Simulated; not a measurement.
# SnO: an energy map of one atom, part 3 of 3

This session takes SnO and sets out to map the energy of atom 1 (Sn) over a plane.

DFT PBEsol, scalar-relativistic, plane waves, PAW. Earlier steps stand in the parts before.

## (21) p = 0.225, q = 0.450

File input.yaml:

```yaml
crystal:
  lattice:
    - [3.355005, 0.0, 0.0]
    - [0.0, 5.674104, 0.0]
    - [0.0, 0.0, 4.22197]
  atoms:
    - { symbol: Sn, position: [0.0474213975, 0.2599484976, 0.6197293144] }
    - { symbol: Sn, position: [0.5, 0.768091, 0.013144] }
    - { symbol: O, position: [0.0, 0.89125, 0.736857] }
    - { symbol: O, position: [0.5, 0.10875, 0.236857] }
basis:
  ecutwfc: 420
kpoints:
  mp_grid: { grid: [8, 6, 6] }
hamiltonian:
  xc: pbesol
scf:
  occupations: { method: gaussian, width: 0.05 }
output:
  forces: true
  stress: true
  eigenvalues: true
```

The run is started by

```bash
$ dft run input.yaml --threads 1 --pin off --max-ram 2560MiB --backend cpu --events-out ev --progress --plain --runs-dir out
```

What it wrote, shortened:

```text
Warning: RAYON_NUM_THREADS=1 ignored (pool sized by the plan → 1); use --threads N
[...]
Pseudopotentials: kind: paw
Pseudopotential: Sn, paw, valence charge 14, recommended cutoff 420 eV (normal), Sn.paw
Pseudopotential: O, paw, valence charge 6, recommended cutoff 420 eV (normal), O.paw
Functional definition: PBEsol
[...]
Crystal: 4 atoms, lattice volume = 80.372 Å³
[...]
  atom   1  Sn     0.02535775    -1.98934558    -1.62080516
  atom   2  Sn     0.04092174     1.14223544     0.46134027
  atom   3  O      0.10498630     0.20306505     0.36847087
  atom   4  O     -0.17127099     0.64402429     0.79111629
[...]
--- Stress (GPa, compression-positive) ---
       -5.571415      -0.121592       0.454352
       -0.121592      -8.206629      -4.611760
        0.454352      -4.611761     -10.265350
  P = ⅓ Tr σ = -8.0145 GPa (-80.145 kbar)
--- Band table (eV; the first three rows and the last of 148) ---
[... band rows left out ...]
[...]
```

Run time: 14 s. Hardware: 1 thread of Intel Xeon Platinum 8488C (Sapphire Rapids), shared host; peak memory 0.53 GiB.

## (22) Point p = 0.450, q = -0.225

input.yaml: that of step 21 with these lines changed.

```diff
@@ -6,3 +6,3 @@
   atoms:
-    - { symbol: Sn, position: [0.0474213975, 0.2599484976, 0.6197293144] }
+    - { symbol: Sn, position: [0.094842795, 0.2879879953, 0.4598513428] }
     - { symbol: Sn, position: [0.5, 0.768091, 0.013144] }
```

The run is started by

```bash
$ dft run input.yaml --threads 1 --pin off --max-ram 2560MiB --backend cpu --events-out ev --progress --plain --runs-dir out
```

What it wrote, shortened:

```text
[...]
SCF converged after 6 iterations
Free energy (F): -13020.297600 eV
[...]
E sigma→0 (E₀):  -13020.297600 eV
Fermi energy:    7.684009 eV
[...]
--- Forces (eV/Å), atoms counted from 1 ---
  atom   1  Sn    -1.70591126    -0.95403402     0.87297526
  atom   2  Sn     0.03868944     1.22711937    -0.68700927
  atom   3  O      0.15743745     0.08491838     0.46853613
  atom   4  O      1.50972456    -0.35808287    -0.65440164
[...]
--- Stress (GPa, compression-positive) ---
       -4.107435      -3.794351      -2.473045
       -3.794355      -6.956266       3.142828
       -2.473045       3.142826      -3.320779
  P = ⅓ Tr σ = -4.7948 GPa (-47.948 kbar)
--- Band table (eV; the first three rows and the last of 148) ---
[... band rows left out ...]
[...]
```

Run time: 13 s. Hardware: 1 thread of Intel Xeon Platinum 8488C (Sapphire Rapids), shared host; peak memory 0.54 GiB.

## (23) p = 0.450, q = 0.225

input.yaml: that of step 22 with these lines changed.

```diff
@@ -6,3 +6,3 @@
   atoms:
-    - { symbol: Sn, position: [0.094842795, 0.2879879953, 0.4598513428] }
+    - { symbol: Sn, position: [0.094842795, 0.2879879953, 0.5664366572] }
     - { symbol: Sn, position: [0.5, 0.768091, 0.013144] }
```

The run is started by

```bash
$ dft run input.yaml --threads 1 --pin off --max-ram 2560MiB --backend cpu --events-out ev --progress --plain --runs-dir out
```

What it wrote, shortened:

```text
[...]
SCF converged after 7 iterations
Free energy (F): -13020.149713 eV
[...]
E sigma→0 (E₀):  -13020.149713 eV
Fermi energy:    7.280413 eV
[...]
--- Forces (eV/Å), atoms counted from 1 ---
  atom   1  Sn    -0.14190496    -2.83834280    -1.21865289
  atom   2  Sn     0.03917900     1.53399622     0.02146895
  atom   3  O      0.21383643     0.36228514     0.43388354
  atom   4  O     -0.11110720     0.94206510     0.76329170
[...]
--- Stress (GPa, compression-positive) ---
       -7.080962      -0.600269       0.607326
       -0.600269     -12.630142      -2.381036
        0.607326      -2.381036      -8.878968
  P = ⅓ Tr σ = -9.5300 GPa (-95.300 kbar)
--- Band table (eV; the first three rows and the last of 148) ---
[... band rows left out ...]
[...]
```

Run time: 15 s. Hardware: 1 thread of Intel Xeon Platinum 8488C (Sapphire Rapids), shared host; peak memory 0.54 GiB.

## (24) Point p = -0.225, q = -0.225

input.yaml: that of step 23 with these lines changed.

```diff
@@ -6,3 +6,3 @@
   atoms:
-    - { symbol: Sn, position: [0.094842795, 0.2879879953, 0.5664366572] }
+    - { symbol: Sn, position: [-0.0474213975, 0.2038695024, 0.4598513428] }
     - { symbol: Sn, position: [0.5, 0.768091, 0.013144] }
```

The run is started by

```bash
$ dft run input.yaml --threads 1 --pin off --max-ram 2560MiB --backend cpu --events-out ev --progress --plain --runs-dir out
```

What it wrote, shortened:

```text
Warning: RAYON_NUM_THREADS=1 ignored (pool sized by the plan → 1); use --threads N
[...]
Pseudopotentials: kind: paw
Pseudopotential: Sn, paw, valence charge 14, recommended cutoff 420 eV (normal), Sn.paw
Pseudopotential: O, paw, valence charge 6, recommended cutoff 420 eV (normal), O.paw
Functional definition: PBEsol
[...]
Crystal: 4 atoms, lattice volume = 80.372 Å³
[...]
  atom   1  Sn     2.99888306     2.58270680     3.06015070
  atom   2  Sn    -0.06489161    -0.34217580    -0.50078729
  atom   3  O     -0.12678331    -0.11734992     0.02900118
  atom   4  O     -2.80720416    -2.12319826    -2.58844639
[...]
--- Stress (GPa, compression-positive) ---
        9.262432       3.701649       5.172727
        3.701650       3.627857       4.593655
        5.172729       4.593656       4.183310
  P = ⅓ Tr σ = 5.6912 GPa (56.912 kbar)
--- Band table (eV; the first three rows and the last of 148) ---
[... band rows left out ...]
[...]
```

Run time: 15 s. Hardware: 1 thread of Intel Xeon Platinum 8488C (Sapphire Rapids), shared host; peak memory 0.53 GiB.

## (25) p = -0.225, q = 0.225

input.yaml: that of step 24 with these lines changed.

```diff
@@ -6,3 +6,3 @@
   atoms:
-    - { symbol: Sn, position: [-0.0474213975, 0.2038695024, 0.4598513428] }
+    - { symbol: Sn, position: [-0.0474213975, 0.2038695024, 0.5664366572] }
     - { symbol: Sn, position: [0.5, 0.768091, 0.013144] }
```

The run is started by

```bash
$ dft run input.yaml --threads 1 --pin off --max-ram 2560MiB --backend cpu --events-out ev --progress --plain --runs-dir out
```

What it wrote, shortened:

```text
[...]
SCF converged after 8 iterations
Free energy (F): -13020.623177 eV
[...]
E sigma→0 (E₀):  -13020.623177 eV
Fermi energy:    7.752966 eV
[...]
--- Forces (eV/Å), atoms counted from 1 ---
  atom   1  Sn     0.30734755     2.79109860    -1.77177108
  atom   2  Sn    -0.06416194     0.00863865     0.52485851
  atom   3  O      0.07071089    -2.37253525     0.89389658
  atom   4  O     -0.31388695    -0.42721552     0.35300832
[...]
--- Stress (GPa, compression-positive) ---
       -2.146577       0.298192       1.027971
        0.298192       8.039906      -6.043393
        1.027971      -6.043393      -1.230238
  P = ⅓ Tr σ = 1.5544 GPa (15.544 kbar)
--- Band table (eV; the first three rows and the last of 148) ---
[... band rows left out ...]
[...]
```

Run time: 15 s. Hardware: 1 thread of Intel Xeon Platinum 8488C (Sapphire Rapids), shared host; peak memory 0.53 GiB.

## (26) p = 0.225, q = -0.225

input.yaml: that of step 25 with these lines changed.

```diff
@@ -6,3 +6,3 @@
   atoms:
-    - { symbol: Sn, position: [-0.0474213975, 0.2038695024, 0.5664366572] }
+    - { symbol: Sn, position: [0.0474213975, 0.2599484976, 0.4598513428] }
     - { symbol: Sn, position: [0.5, 0.768091, 0.013144] }
```

The run is started by

```bash
$ dft run input.yaml --threads 1 --pin off --max-ram 2560MiB --backend cpu --events-out ev --progress --plain --runs-dir out
```

What it wrote, shortened:

```text
Warning: RAYON_NUM_THREADS=1 ignored (pool sized by the plan → 1); use --threads N
[...]
Pseudopotentials: kind: paw
Pseudopotential: Sn, paw, valence charge 14, recommended cutoff 420 eV (normal), Sn.paw
Pseudopotential: O, paw, valence charge 6, recommended cutoff 420 eV (normal), O.paw
Functional definition: PBEsol
[...]
Crystal: 4 atoms, lattice volume = 80.372 Å³
[...]
  atom   1  Sn    -1.31569602    -0.66131389     1.09206212
  atom   2  Sn     0.02765577     0.71609676    -0.62436069
  atom   3  O      0.11184377     0.39426224     0.17007932
  atom   4  O      1.17619953    -0.44904222    -0.63777053
[...]
--- Stress (GPa, compression-positive) ---
       -2.566511      -2.529279      -2.008035
       -2.529280      -5.012969       3.532363
       -2.008035       3.532363      -2.656947
  P = ⅓ Tr σ = -3.4121 GPa (-34.121 kbar)
--- Band table (eV; the first three rows and the last of 148) ---
[... band rows left out ...]
[...]
```

Wall time 15 s (1 thread of Intel Xeon Platinum 8488C (Sapphire Rapids), shared host); peak memory 0.53 GiB.

## (27) p = 0.225, q = 0.225

input.yaml: that of step 26 with these lines changed.

```diff
@@ -6,3 +6,3 @@
   atoms:
-    - { symbol: Sn, position: [0.0474213975, 0.2599484976, 0.4598513428] }
+    - { symbol: Sn, position: [0.0474213975, 0.2599484976, 0.5664366572] }
     - { symbol: Sn, position: [0.5, 0.768091, 0.013144] }
```

The run is started by

```bash
$ dft run input.yaml --threads 1 --pin off --max-ram 2560MiB --backend cpu --events-out ev --progress --plain --runs-dir out
```

What it wrote, shortened:

```text
Warning: RAYON_NUM_THREADS=1 ignored (pool sized by the plan → 1); use --threads N
[...]
Pseudopotentials: kind: paw
Pseudopotential: Sn, paw, valence charge 14, recommended cutoff 420 eV (normal), Sn.paw
Pseudopotential: O, paw, valence charge 6, recommended cutoff 420 eV (normal), O.paw
Functional definition: PBEsol
[...]
Crystal: 4 atoms, lattice volume = 80.372 Å³
[...]
  atom   1  Sn    -0.15383235    -2.11886126    -1.28466630
  atom   2  Sn     0.02720462     1.03826310     0.14561735
  atom   3  O      0.12021594     0.37851454     0.27149426
  atom   4  O      0.00641220     0.70207598     0.86762956
[...]
--- Stress (GPa, compression-positive) ---
       -6.440432      -0.508832       0.096983
       -0.508832      -8.661460      -2.726448
        0.096983      -2.726449      -7.659395
  P = ⅓ Tr σ = -7.5871 GPa (-75.871 kbar)
--- Band table (eV; the first three rows and the last of 148) ---
[... band rows left out ...]
[...]
```

It took 14 s on 1 thread of Intel Xeon Platinum 8488C (Sapphire Rapids), shared host; peak memory 0.53 GiB.

## (28) The scan collected

Energy above the undisturbed cell in eV/cell; points alike by symmetry are filled in, and a dash was not computed:

```
 p \ q  -0.450  -0.225  0.000  0.225  0.450
-0.450   4.300   2.179  1.207  1.275  2.027
-0.225   1.560   0.589  0.206  0.379  0.920
 0.000   0.707   0.163  0.000  0.190  0.600
 0.225   0.722   0.319  0.234  0.423  0.763
 0.450   1.055   0.704  0.658  0.852  1.159
```

Pressure in GPa:

```csv
p \ q,-0.450,-0.225,0.000,0.225,0.450
-0.450,27.0,17.2,11.7,10.4,12.1
-0.225,11.2,5.7,2.5,1.6,2.4
0.000,3.5,-0.5,-3.1,-4.2,-4.1
0.225,0.5,-3.4,-6.1,-7.6,-8.0
0.450,-0.6,-4.8,-7.8,-9.5,-10.2
```

Gap on the mesh in eV:

| p \ q | -0.450 | -0.225 | 0.000 | 0.225 | 0.450 |
| --- | --- | --- | --- | --- | --- |
| -0.450 | 0.77 | 0.94 | 1.20 | 1.35 | 1.33 |
| -0.225 | 1.01 | 1.26 | 1.41 | 1.39 | 1.24 |
| 0.000 | 1.03 | 1.30 | 1.34 | 1.22 | 0.96 |
| 0.225 | 0.82 | 1.22 | 1.16 | 0.98 | 0.71 |
| 0.450 | 0.72 | 1.06 | 0.86 | 0.64 | 0.51 |

## (29) Results

What follows sums up all 3 parts.

| quantity | value |
| --- | --- |
| highest point | 4.300 eV/cell at (p, q) = (-0.450, -0.450) |
| lowest point away from the origin | 0.163 eV/cell at (0.000, -0.225) |

**Reading.** No computed point lies below the origin. Read as harmonic, the points at ±0.225 Å give force constants of 8.69 eV/Å² along p and 6.98 eV/Å² along q: the atom moves more easily along q. The gap on the mesh runs from 0.51 to 1.41 eV over the map. Where a structure here is layered, its layers are held mostly by dispersion, which this level lacks, so their spacing and the stiffness across them are unreliable there. Where forces pass 15 eV/Å atoms stand far too close, the PAW spheres overlap strongly and those numbers are rough.

Spin-orbit coupling is left out, though the cell holds Sn; it can move the gap.
